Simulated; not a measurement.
# H6Pb: one candidate of a structure search

Where does this trial cell of H6Pb go when cell and atoms are let free?

Method: DFT PBE, scalar-relativistic, plane waves, PAW.

1 further run of the same task is left out (it didn't finish).

### 1 The starting structure

It takes space group Pm-3m (No. 221, cubic). Conventional cell: a = 4.170 Å, b = 4.170 Å, c = 4.170 Å, α = 90.00°, β = 90.00°, γ = 90.00°. H (site symmetry 4mm) has 5 H at 1.68 to 1.76 Å as nearest neighbours. Pb (site symmetry m-3m) has 24 H at 3.07 Å as nearest neighbours.

As a file:

```
CELL_PARAMETERS angstrom
4.16982 0.00000 0.00000
0.00000 4.16982 0.00000
0.00000 0.00000 4.16982
ATOMIC_POSITIONS crystal
H 0.79832 0.50000 0.50000
H 0.20168 0.50000 0.50000
H 0.50000 0.50000 0.79832
H 0.50000 0.50000 0.20168
H 0.50000 0.20168 0.50000
H 0.50000 0.79832 0.50000
Pb 0.00000 0.00000 0.00000
```

The cell is invented: species swapped into a database cell of EuB6 (Pm-3m, No. 221), with Pb on the Eu sites and H on the B sites. The dimensions are guesses.

### 2 Probe: one point on a coarse mesh

File input.yaml:

```yaml
crystal:
  lattice:
    - [4.1698238, 0.0, 0.0]
    - [0.0, 4.1698238, 0.0]
    - [0.0, 0.0, 4.1698238]
  atoms:
    - { symbol: H, position: [0.79831719, 0.5, 0.5] }
    - { symbol: H, position: [0.20168281, 0.5, 0.5] }
    - { symbol: H, position: [0.5, 0.5, 0.79831719] }
    - { symbol: H, position: [0.5, 0.5, 0.20168281] }
    - { symbol: H, position: [0.5, 0.20168281, 0.5] }
    - { symbol: H, position: [0.5, 0.79831719, 0.5] }
    - { symbol: Pb, position: [0.0, 0.0, 0.0] }
basis:
  ecutwfc: 420
kpoints:
  mp_grid: { grid: [4, 4, 4] }
hamiltonian:
  xc: pbe
scf:
  occupations: { method: gaussian, width: 0.1 }
  lower_state_search: "off"
output:
  forces: true
  stress: true
  eigenvalues: true
```

Command:

```bash
$ dft run input.yaml --threads 1 --pin off --max-ram 2048MiB --backend cpu --events-out ev --progress --plain --runs-dir out
```

The program printed (excerpt; [...] marks lines left out):

```text
[...]
SCF converged after 6 iterations
Free energy (F): -11993.917352 eV
[...]
E sigma→0 (E₀):  -11993.911322 eV
Entropy (-TS):   -0.012060 eV (-1.723 meV/atom)
Fermi energy:    4.358844 eV
[...]
--- Forces (eV/Å), atoms counted from 1 ---
  atom   1  H      0.46447423    -0.00000000     0.00000000
  atom   2  H     -0.46447423     0.00000000     0.00000000
  atom   3  H      0.00000000     0.00000000     0.46447423
  atom   4  H     -0.00000000     0.00000000    -0.46447423
  atom   5  H     -0.00000000    -0.46447423     0.00000000
  atom   6  H      0.00000000     0.46447423     0.00000000
  atom   7  Pb    -0.00000000    -0.00000000     0.00000000
[...]
--- Stress (GPa, compression-positive) ---
      -12.210354       0.000000       0.000000
        0.000000     -12.210354      -0.000000
        0.000000       0.000000     -12.210354
  P = ⅓ Tr σ = -12.2104 GPa (-122.104 kbar)
--- Band table (eV; the first three rows and the last of 10) ---
  k-point 0: bands = ["-13.6005", "-13.6005", "-13.5394", "-13.5394", "-13.5394", "-6.4314", "-1.6546", "3.2403", "3.2403", "3.4274", "3.4274", "3.4274", "7.9577", "7.9577", "7.9577", "13.3464", "13.4804"]
[...]
```

Wall time 1.7 s (1 thread of Intel Xeon Platinum 8259CL at 2.50GHz (Skylake/Cascade Lake), shared host); peak memory 0.36 GiB.

The probe gives pressure -12.2 GPa, largest force 0.46 eV/Å, gap on this mesh none (metal). A guess like this is first relaxed loosely on the coarse mesh.

### 3 A loose first relaxation

input.yaml, as its differences from that of step 2:

```diff
@@ -26 +26,6 @@
   eigenvalues: true
+relax:
+  adjacent_minimum: "off"
+  f_tol: 0.04
+  max_steps: 70
+  cell: { stress_tol: 0.4 }
```

Command:

```bash
$ dft run input.yaml --threads 1 --pin off --max-ram 2048MiB --backend cpu --events-out ev --progress --plain --runs-dir out
```

The program printed:

```text
Warning: RAYON_NUM_THREADS=1 ignored (pool sized by the plan → 1); use --threads N
Engine: dft, x86_64-unknown-linux-gnu
Pseudopotentials: kind: paw
Pseudopotential: H, paw, valence charge 1, recommended cutoff 420 eV (normal), H.paw
Pseudopotential: Pb, paw, valence charge 14, recommended cutoff 420 eV (normal), Pb.paw
Functional definition: PBE
  parameter kappa = 0.804
  parameter beta = 0.06672455060314922
  exchange = pbe_x(kappa = kappa, mu = beta*pi^2/3)
  correlation = pbe_c(beta = beta)
Crystal: 7 atoms, lattice volume = 72.503 Å³
Basis set: ecut = 420 eV, 1365 PW (Γ), exchange–correlation on 60×60×60 points (8 copies of the dense FFT grid, shifted against one another)
Bands: 17, of which v1, the nominal top of the filled ones, is band 10 counted from 1 (9 counted from 0)
Symmetry: 48 space group operations
Space group: Pm-3m (ITA 221), of the structure as read, at distance tolerance 4.2e-5 Å
k-points: 10 of 64
Non-local potential: H, projectors of the file, l = 0: 2, l = 1: 1
Non-local potential: Pb, projectors of the file, l = 0: 2, l = 1: 2, l = 2: 2, l = 3: 2
PAW form: soft (Blöchl's): semilocal exchange-correlation on the pseudo side does not see the compensation charge
PAW one-centre angular grid: H, 110 points (default); XC on 64 Gauss nodes
PAW one-centre angular grid: Pb, 590 points (default); XC on 64 Gauss nodes
Initial density: superposition of atomic densities (neutral atoms: chi_scale 0, normalization atom), corrected by the library's trained network
Initial wavefunctions: pseudopotential atomic-orbital guess
Functional: x = pbe(κ = 0.804, μ = 0.2195149727645171), c = pbe(β = 0.06672455060314922)
SCF iter   1: F=—  HF=-11993.918361 eV  |F-HF|=—  |Δ(HF+E_count)|=         —  Δρ=5.21e-3  dr2=2.03e-2  ethr=1.77e-3  ⟨swp⟩=7.0  Hψ=1008  notcnv=0
preconditioner: auto → Resta (q_TF=auto, 2.201 Å⁻¹)  ε∞=2.6  [insulator: Δε(μ)=0.214 eV  Ē_g=15.370 eV  σ=0.100 eV  W_gap=0.61  n_scr=18 (ndim 8)  ℏωp=19.5 eV  f_vac=0.000  D(μ)=2.51/eV (n_scr^D=18)  ε∞_Penn≈2.6]
SCF iter   2: F=—  HF=-11993.916909 eV  |F-HF|=—  |Δ(HF+E_count)|=   1.45e-3  Δρ=2.83e-3  dr2=6.11e-3  ethr=1.02e-4  ⟨swp⟩=1.0  Hψ=250  notcnv=0  defer=1
SCF iter   3: F=—  HF=-11993.917418 eV  |F-HF|=—  |Δ(HF+E_count)|=   5.09e-4  Δρ=5.92e-4  dr2=4.05e-4  ethr=3.06e-5  ⟨swp⟩=2.7  Hψ=266  notcnv=0  defer=1
SCF iter   4: F=—  HF=-11993.917339 eV  |F-HF|=—  |Δ(HF+E_count)|=   7.81e-5  Δρ=1.37e-4  dr2=9.23e-6  ethr=2.02e-6  ⟨swp⟩=2.5  Hψ=246  notcnv=0  defer=1
SCF iter   5: F=—  HF=-11993.917351 eV  |F-HF|=—  |Δ(HF+E_count)|=   1.19e-5  Δρ=4.13e-5  dr2=1.15e-6  ethr=4.61e-8  ⟨swp⟩=2.1  Hψ=257  notcnv=0  defer=1
SCF iter   6: F=-11993.917352 eV  HF=-11993.917352 eV  |F-HF|=7.02e-8  |Δ(HF+E_count)|=   5.51e-7  Δρ=9.11e-6  dr2=8.26e-8  ethr=5.00e-10  ⟨swp⟩=6.9  Hψ=888  notcnv=0
SCF 1 converged in 6 iterations: F = -11993.917352 eV  dr2 = 8.26e-8
relax step   1: F+E_penalty+E_count = -11993.91735175 eV  Δ(F+E_penalty+E_count) = +0.000e0 eV  max|allowed force component| = 4.645e-1 eV/Å  Δτ_max = 0.0000 Å  P = -12.210 GPa  Ω = 72.503 Å³  (6 SCF iters, dr2 threshold 1.00e-7 eV, accepted)
Crystal: 7 atoms, lattice volume = 62.407 Å³
Basis set: ecut = 420 eV, 1213 PW (Γ), exchange–correlation on 60×60×60 points (8 copies of the dense FFT grid, shifted against one another)
Initial density: handed on by an earlier stage of this run
Initial wavefunctions: those handed on with the density
iter 1 solved again at ethr=1.89e-4 eV; its pass at ethr=3.10e-3 eV (dr2=3.78e-2 eV) is discarded
SCF iter   1: F=—  HF=-11994.933988 eV  |F-HF|=—  |Δ(HF+E_count)|=         —  Δρ=7.73e-3  dr2=3.76e-2  ethr=1.89e-4  ⟨swp⟩=1.4  Hψ=1200  notcnv=0
preconditioner: auto → Kerker (q_TF=auto, 2.257 Å⁻¹)  [metal: Δε(μ)=0.131 eV  Ē_g=16.075 eV  σ=0.100 eV  W_gap=0.47  n_scr=18 (ndim 8)  ℏωp=21.0 eV  f_vac=0.000  D(μ)=3.62/eV (n_scr^D=32)]
SCF iter   2: F=—  HF=-11994.929837 eV  |F-HF|=—  |Δ(HF+E_count)|=   4.15e-3  Δρ=4.93e-3  dr2=1.60e-2  ethr=1.88e-4  ⟨swp⟩=1.0  Hψ=170  notcnv=0
SCF iter   3: F=—  HF=-11994.926640 eV  |F-HF|=—  |Δ(HF+E_count)|=   3.20e-3  Δρ=3.64e-4  dr2=2.91e-5  ethr=8.00e-5  ⟨swp⟩=2.2  Hψ=208  notcnv=0
SCF iter   4: F=—  HF=-11994.926728 eV  |F-HF|=—  |Δ(HF+E_count)|=   8.76e-5  Δρ=9.29e-5  dr2=2.85e-6  ethr=1.45e-7  ⟨swp⟩=2.2  Hψ=267  notcnv=0
SCF iter   5: F=-11994.926731 eV  HF=-11994.926731 eV  |F-HF|=3.04e-8  |Δ(HF+E_count)|=   3.50e-6  Δρ=1.41e-5  dr2=7.75e-8  ethr=3.50e-9  ⟨swp⟩=7.1  Hψ=840  notcnv=0
SCF 2 converged in 5 iterations: F = -11994.926731 eV  dr2 = 7.75e-8
relax step   2: F+E_penalty+E_count = -11994.92673120 eV  Δ(F+E_penalty+E_count) = -1.009e0 eV  max|allowed force component| = 1.134e0 eV/Å  Δτ_max = 0.0644 Å  P = -9.946 GPa  Ω = 62.407 Å³  energy of the carried Pulay correction = +7.915e-3 eV  (5 SCF iters, dr2 threshold 7.00e-7 eV, accepted)
Crystal: 7 atoms, lattice volume = 53.279 Å³
Basis set: ecut = 420 eV, 1021 PW (Γ), exchange–correlation on 60×60×60 points (8 copies of the dense FFT grid, shifted against one another)
iter 1 solved again at ethr=1.18e-3 eV; its pass at ethr=3.10e-3 eV (dr2=2.36e-1 eV) is discarded
SCF iter   1: F=—  HF=-11996.851253 eV  |F-HF|=—  |Δ(HF+E_count)|=         —  Δρ=2.42e-2  dr2=2.37e-1  ethr=1.18e-3  ⟨swp⟩=1.2  Hψ=1309  notcnv=0
preconditioner: auto → none  [insulator: Δε(μ)=0.548 eV  Ē_g=17.180 eV  σ=0.100 eV  W_gap=0.68  n_scr=6 (ndim 8)  ℏωp=22.8 eV  f_vac=0.000  D(μ)=3.71/eV (n_scr^D=32)  ε∞_Penn≈2.8]
SCF iter   2: F=—  HF=-11996.795111 eV  |F-HF|=—  |Δ(HF+E_count)|=   5.61e-2  Δρ=9.84e-3  dr2=3.78e-2  ethr=1.18e-3  ⟨swp⟩=2.0  Hψ=225  notcnv=0
SCF iter   3: F=—  HF=-11996.786664 eV  |F-HF|=—  |Δ(HF+E_count)|=   8.45e-3  Δρ=1.25e-3  dr2=1.00e-3  ethr=1.89e-4  ⟨swp⟩=2.2  Hψ=206  notcnv=0
SCF iter   4: F=—  HF=-11996.786425 eV  |F-HF|=—  |Δ(HF+E_count)|=   2.40e-4  Δρ=3.51e-4  dr2=5.56e-5  ethr=5.01e-6  ⟨swp⟩=2.7  Hψ=311  notcnv=0  defer=1
SCF iter   5: F=—  HF=-11996.786439 eV  |F-HF|=—  |Δ(HF+E_count)|=   1.43e-5  Δρ=4.30e-5  dr2=7.78e-7  ethr=2.78e-7  ⟨swp⟩=2.2  Hψ=225  notcnv=0  defer=1
SCF iter   6: F=-11996.786439 eV  HF=-11996.786439 eV  |F-HF|=2.98e-9  |Δ(HF+E_count)|=   5.95e-8  Δρ=4.24e-6  dr2=5.31e-9  ethr=3.50e-9  ⟨swp⟩=7.2  Hψ=860  notcnv=0
SCF 3 converged in 6 iterations: F = -11996.786439 eV  dr2 = 5.31e-9
relax step   3: F+E_penalty+E_count = -11996.78643902 eV  Δ(F+E_penalty+E_count) = -1.860e0 eV  max|allowed force component| = 1.704e0 eV/Å  Δτ_max = 0.1711 Å  P = -1.154 GPa  Ω = 53.279 Å³  energy of the carried Pulay correction = +1.617e-2 eV  (6 SCF iters, dr2 threshold 7.00e-7 eV, accepted)
[... from here on, the SCF cycles and remarks between the steps are left out ...]
relax step   4: F+E_penalty+E_count = -11996.69072987 eV  Δ(F+E_penalty+E_count) = +9.571e-2 eV  max|allowed force component| = 3.277e0 eV/Å  Δτ_max = 0.1948 Å  P = +30.655 GPa  Ω = 45.981 Å³  energy of the carried Pulay correction = +2.368e-2 eV  (6 SCF iters, dr2 threshold 7.00e-7 eV, rejected (line search))
relax step   5: F+E_penalty+E_count = -11997.49114867 eV  Δ(F+E_penalty+E_count) = -7.047e-1 eV  max|allowed force component| = 1.413e0 eV/Å  Δτ_max = 0.0809 Å  P = +1.937 GPa  Ω = 54.734 Å³  energy of the carried Pulay correction = +1.477e-2 eV  (8 SCF iters, accepted)
relax step   6: F+E_penalty+E_count = -11998.05118998 eV  Δ(F+E_penalty+E_count) = -5.600e-1 eV  max|allowed force component| = 3.774e-1 eV/Å  Δτ_max = 0.0982 Å  P = +8.919 GPa  Ω = 56.727 Å³  energy of the carried Pulay correction = +1.291e-2 eV  (5 SCF iters, dr2 threshold 7.00e-7 eV, accepted)
relax step   7: F+E_penalty+E_count = -11998.28248241 eV  Δ(F+E_penalty+E_count) = -2.313e-1 eV  max|allowed force component| = 1.054e-1 eV/Å  Δτ_max = 0.0080 Å  P = +4.340 GPa  Ω = 62.756 Å³  energy of the carried Pulay correction = +7.621e-3 eV  (5 SCF iters, dr2 threshold 7.00e-7 eV, accepted)
relax step   8: F+E_penalty+E_count = -11998.47566859 eV  Δ(F+E_penalty+E_count) = -1.932e-1 eV  max|allowed force component| = 5.085e-1 eV/Å  Δτ_max = 0.0456 Å  P = +4.460 GPa  Ω = 72.678 Å³  energy of the carried Pulay correction = -1.280e-4 eV  (6 SCF iters, dr2 threshold 7.00e-7 eV, accepted)
relax step   9: F+E_penalty+E_count = -11998.64057487 eV  Δ(F+E_penalty+E_count) = -1.649e-1 eV  max|allowed force component| = 2.669e-1 eV/Å  Δτ_max = 0.0076 Å  P = +0.990 GPa  Ω = 83.794 Å³  energy of the carried Pulay correction = -7.642e-3 eV  (5 SCF iters, dr2 threshold 7.00e-7 eV, accepted)
relax step  10: F+E_penalty+E_count = -11998.63709147 eV  Δ(F+E_penalty+E_count) = +3.483e-3 eV  max|allowed force component| = 1.265e0 eV/Å  Δτ_max = 0.0374 Å  P = +1.776 GPa  Ω = 95.971 Å³  energy of the carried Pulay correction = -1.475e-2 eV  (6 SCF iters, dr2 threshold 7.00e-7 eV, accepted)
relax step  11: F+E_penalty+E_count = -11998.68705366 eV  Δ(F+E_penalty+E_count) = -4.996e-2 eV  max|allowed force component| = 5.064e-1 eV/Å  Δτ_max = 0.0196 Å  P = -0.645 GPa  Ω = 98.461 Å³  energy of the carried Pulay correction = -1.608e-2 eV  (6 SCF iters, dr2 threshold 7.00e-7 eV, accepted)
relax step  12: F+E_penalty+E_count = -11998.69911884 eV  Δ(F+E_penalty+E_count) = -1.207e-2 eV  max|allowed force component| = 4.515e-2 eV/Å  Δτ_max = 0.0082 Å  P = +0.037 GPa  Ω = 98.766 Å³  energy of the carried Pulay correction = -1.624e-2 eV  (4 SCF iters, dr2 threshold 7.00e-7 eV, accepted)
relax step  13: F+E_penalty+E_count = -11998.69934215 eV  Δ(F+E_penalty+E_count) = -2.233e-4 eV  max|allowed force component| = 3.721e-4 eV/Å  Δτ_max = 0.0009 Å  P = -0.002 GPa  Ω = 98.546 Å³  energy of the carried Pulay correction = -1.612e-2 eV  (3 SCF iters, dr2 threshold 1.27e-7 eV, accepted)
relax step  14: F+E_penalty+E_count = -11998.75669797 eV  Δ(F+E_penalty+E_count) = -5.736e-2 eV  max|allowed force component| = 2.059e-3 eV/Å  Δτ_max = 0.0000 Å  P = +0.459 GPa  Ω = 98.546 Å³  stress off target by 4.59e-1 GPa  SCF on the basis re-selected at this cell (its energy is not comparable with the rows above)  (6 SCF iters)
relax step  15: F+E_penalty+E_count = -11998.76133902 eV  Δ(F+E_penalty+E_count) = -4.641e-3 eV  max|allowed force component| = 2.824e-3 eV/Å  Δτ_max = 0.0041 Å  P = +0.280 GPa  Ω = 102.017 Å³  energy of the carried Pulay correction = -3.262e-3 eV  (5 SCF iters, dr2 threshold 5.26e-7 eV, accepted)
relax step  16: F+E_penalty+E_count = -11998.76076734 eV  Δ(F+E_penalty+E_count) = +5.717e-4 eV  max|allowed force component| = 1.143e-2 eV/Å  Δτ_max = 0.0063 Å  P = +0.075 GPa  Ω = 107.662 Å³  energy of the carried Pulay correction = -9.500e-3 eV  (7 SCF iters, accepted)
iter 1 solved again at ethr=1.52e-7 eV; its pass at ethr=3.10e-3 eV (dr2=3.04e-5 eV) is discarded
SCF iter   1: F=—  HF=-11998.765526 eV  |F-HF|=—  |Δ(HF+E_count)|=         —  Δρ=4.49e-4  dr2=1.40e-5  ethr=1.52e-7  ⟨swp⟩=3.4  Hψ=1444  notcnv=0
preconditioner: auto → LDOS  [insulator: Δε(μ)=0.141 eV  Ē_g=10.165 eV  σ=0.100 eV  W_gap=0.66  n_scr=18 (ndim 8)  ℏωp=11.3 eV  f_vac=0.024  D(μ)=4.45/eV (n_scr^D=32)  ε∞_Penn≈2.2  β→1.0]
SCF iter   2: F=—  HF=-11998.770234 eV  |F-HF|=—  |Δ(HF+E_count)|=   4.71e-3  Δρ=2.61e-5  dr2=4.76e-7  ethr=7.00e-8  ⟨swp⟩=2.0  Hψ=224  notcnv=0
SCF iter   3: F=—  HF=-11998.770232 eV  |F-HF|=—  |Δ(HF+E_count)|=   1.23e-6  Δρ=9.45e-6  dr2=1.28e-7  ethr=2.38e-9  ⟨swp⟩=2.0  Hψ=272  notcnv=0
SCF iter   4: F=—  HF=-11998.770232 eV  |F-HF|=—  |Δ(HF+E_count)|=   3.70e-8  Δρ=4.03e-6  dr2=2.84e-8  ethr=6.41e-10  ⟨swp⟩=2.1  Hψ=251  notcnv=0
SCF iter   5: F=—  HF=-11998.770232 eV  |F-HF|=—  |Δ(HF+E_count)|=   2.48e-9  Δρ=1.90e-6  dr2=1.03e-8  ethr=1.42e-10  ⟨swp⟩=2.6  Hψ=272  notcnv=0
SCF iter   6: F=-11998.770232 eV  HF=-11998.770232 eV  |F-HF|=2.16e-10  |Δ(HF+E_count)|=   1.07e-8  Δρ=3.88e-7  dr2=3.75e-10  ethr=2.24e-11  ⟨swp⟩=5.6  Hψ=664  notcnv=0
SCF 17 converged in 6 iterations: F = -11998.770232 eV  dr2 = 3.75e-10
relax step  17: F+E_penalty+E_count = -11998.77023242 eV  Δ(F+E_penalty+E_count) = -9.465e-3 eV  max|allowed force component| = 1.074e-2 eV/Å  Δτ_max = 0.0000 Å  P = +0.071 GPa  Ω = 107.662 Å³  stress off target by 7.06e-2 GPa  SCF on the basis re-selected at this cell (its energy is not comparable with the rows above)  (6 SCF iters)
basis re-selected at this cell: Δ(F+E_penalty+E_count) = -9.465e-3 eV, ΔP = -0.004 GPa vs the last step (what re-selecting the basis moved, of the pressure what is left beyond the Pulay correction that the steps carried, after the strain that the cell walked since its last selection, with what the two solves' SCF thresholds leave and, on support functions, any second-order correction that the steps lacked; it is no measure of the basis error at this ecutwfc). This SCF's stress stands 7.06e-2 GPa from its target on what of the cell is left free (relax.cell.stress_tol is 4.00e-1 GPa) and its largest allowed force component is 1.07e-2 eV/Å (relax.f_tol is 4.00e-2 eV/Å): within both
SCF converged after 6 iterations
Free energy (F): -11998.770232 eV
Harris-Foulkes:  -11998.770232 eV  (|F-HF|=2.16e-10)
Internal energy: -11998.748029 eV  (E = F + TS)
E sigma→0 (E₀):  -11998.759131 eV
Entropy (-TS):   -0.022204 eV (-3.172 meV/atom)
Fermi energy:    2.210177 eV
--- Per-component energies (eV) ---
  E_band       = -195.169487
  E_kinetic    = 367.276116
  E_local      = -1693.029703  (includes V_loc(G=0)·N_el)
  E_nonlocal   = 359.616294
  E_hartree    = 653.062174
  E_xc         = -271.268985
  E_vxc        = -197.151279  (∫ρ·V_xc dr)
  E_paw        = -10408.389076  (= ΣΔE_a)
  E_vpaw       = -337.998668  (= ΣTr[D̂ρ^β])
  E_aug_tail   = -0.007141  (compensation charges beyond the density's cutoff)
  E_ewald      = -1006.007708
  E_smearing   = -0.022204  (= −TS)
  E_closure    = -0.000000  (closes the sum)
  Σ components = -11998.770232   (vs F -11998.770232, Δ=0.00e0)
--- Forces (eV/Å), atoms counted from 1 ---
  atom   1  H     -0.01073611     0.00000000     0.00000000
  atom   2  H      0.01073611    -0.00000000    -0.00000000
  atom   3  H     -0.00000000     0.00000000    -0.01073611
  atom   4  H      0.00000000    -0.00000000     0.01073611
  atom   5  H     -0.00000000     0.01073611    -0.00000000
  atom   6  H      0.00000000    -0.01073611     0.00000000
  atom   7  Pb     0.00000000     0.00000000    -0.00000000
  max |Σ_I F_I| component: 6.94e-18 eV/Å
--- Stress (GPa, compression-positive) ---
        0.070609       0.000000       0.000000
        0.000000       0.070609      -0.000000
        0.000000      -0.000000       0.070609
  P = ⅓ Tr σ = 0.0706 GPa (0.706 kbar)
--- Band table (eV; the first three rows and the last of 10) ---
  k-point 0: bands = ["-15.3963", "-15.3963", "-15.3914", "-15.3914", "-15.3914", "-7.6172", "-4.9470", "-4.9470", "-4.8187", "2.5290", "2.5290", "2.5290", "7.5467", "7.5467", "7.5467", "8.5483", "8.5483"]
  k-point 1: bands = ["-15.3959", "-15.3929", "-15.3929", "-15.3913", "-15.3908", "-7.3414", "-5.3796", "-4.9351", "-4.8413", "2.6002", "2.8016", "2.8016", "6.5898", "6.8267", "6.8267", "7.6241", "8.5385"]
  k-point 2: bands = ["-15.3954", "-15.3944", "-15.3944", "-15.3912", "-15.3853", "-6.8285", "-6.0844", "-4.9232", "-4.8119", "2.6322", "3.1705", "3.1705", "6.0158", "6.0158", "6.1754", "7.0840", "7.9657"]
  k-point 9: bands = ["-15.3985", "-15.3985", "-15.3985", "-15.3789", "-15.3789", "-6.0131", "-5.3760", "-5.3760", "-5.3760", "1.2695", "1.2695", "1.2695", "2.9422", "10.1653", "10.1653", "10.1653", "10.8743"]
--- Relaxed structure (15 steps of the walk, 14 accepted, 2 SCFs on fresh bases) ---
  F+E_penalty+E_count = -11998.77023242 eV   max|allowed force component| = 1.074e-2 eV/Å   (the final SCF, on the basis selected at the relaxed cell)
  cell:  # Å, volume = 107.6622 Å³
    - [4.757232752967396, -4.71953145226143e-33, -6.098778157226246e-34]
    - [-3.5639734856290885e-33, 4.757232752967396, 3.5308715647099327e-34]
    - [1.1876567990387953e-33, -1.6049416203226962e-34, 4.757232752967396]
  atoms:
    - { symbol: H, position: [0.9208978960332488, 0.5, 0.5] }
    - { symbol: H, position: [0.0791021039667513, 0.5, 0.5] }
    - { symbol: H, position: [0.5, 0.5, 0.920897896033249] }
    - { symbol: H, position: [0.5, 0.5, 0.07910210396675128] }
    - { symbol: H, position: [0.5, 0.07910210396675128, 0.5] }
    - { symbol: H, position: [0.5, 0.9208978960332488, 0.5] }
    - { symbol: Pb, position: [-6.537432190007262e-18, -2.1098076613205255e-18, -4.754496138187102e-19] }
```

Wall time 33 s (1 thread of Intel Xeon Platinum 8259CL at 2.50GHz (Skylake/Cascade Lake), shared host); peak memory 0.37 GiB.

The steps of the relaxation:

| step | E - E(step 1) (eV/cell) | largest force component (eV/Å) | pressure (GPa) | volume (Å³) |
| --- | --- | --- | --- | --- |
| 1 | 0.0000 | 0.4645 | -12.21 | 72.50 |
| 2 | -1.0094 | 1.1336 | -9.95 | 62.41 |
| 3 | -2.8691 | 1.7037 | -1.15 | 53.28 |
| 4 | -2.7734 | 3.2767 | 30.66 | 45.98 |
| 5 | -3.5738 | 1.4128 | 1.94 | 54.73 |
| 6 | -4.1338 | 0.3774 | 8.92 | 56.73 |
| 7 | -4.3651 | 0.1055 | 4.34 | 62.76 |
| 8 | -4.5583 | 0.5085 | 4.46 | 72.68 |
| 9 | -4.7232 | 0.2669 | 0.99 | 83.79 |
| 10 | -4.7197 | 1.2653 | 1.78 | 95.97 |
| 11 | -4.7697 | 0.5064 | -0.65 | 98.46 |
| 12 | -4.7818 | 0.0452 | 0.04 | 98.77 |
| 13 | -4.7820 | 0.0004 | 0.00 | 98.55 |
| 14 | -4.8393 | 0.0021 | 0.46 | 98.55 |
| 15 | -4.8440 | 0.0028 | 0.28 | 102.02 |
| 16 | -4.8434 | 0.0114 | 0.07 | 107.66 |
| 17 | -4.8529 | 0.0107 | 0.07 | 107.66 |

Step 1 is the start. Steps 14, 17 each repeat the geometry before them on a plane-wave basis chosen anew, so the energy can jump there without any move. Step 4 was tried and not accepted. The walk judges its steps with a correction for the finite basis (Pulay term) that this column leaves out, so accepted steps can climb here and lower ones be refused.

|  | before | after | change |
| --- | --- | --- | --- |
| a (Å) | 4.170 | 4.757 | +14.1 % |
| b (Å) | 4.170 | 4.757 | +14.1 % |
| c (Å) | 4.170 | 4.757 | +14.1 % |
| volume (Å³/atom) | 10.36 | 15.38 | +48.5 % |
| shortest distance (Å) | 1.682 | 0.753 | -55.3 % |
| space group (0.01 Å) | Pm-3m | Pm-3m | same |

The end holds layers, chains or molecules that no bond joins, and this functional has no dispersion term, so the space between them comes out too large.

Forces and stress were held to the start's 48 operations: a distortion of lower symmetry was not tested.

[end of part 1 of 2]
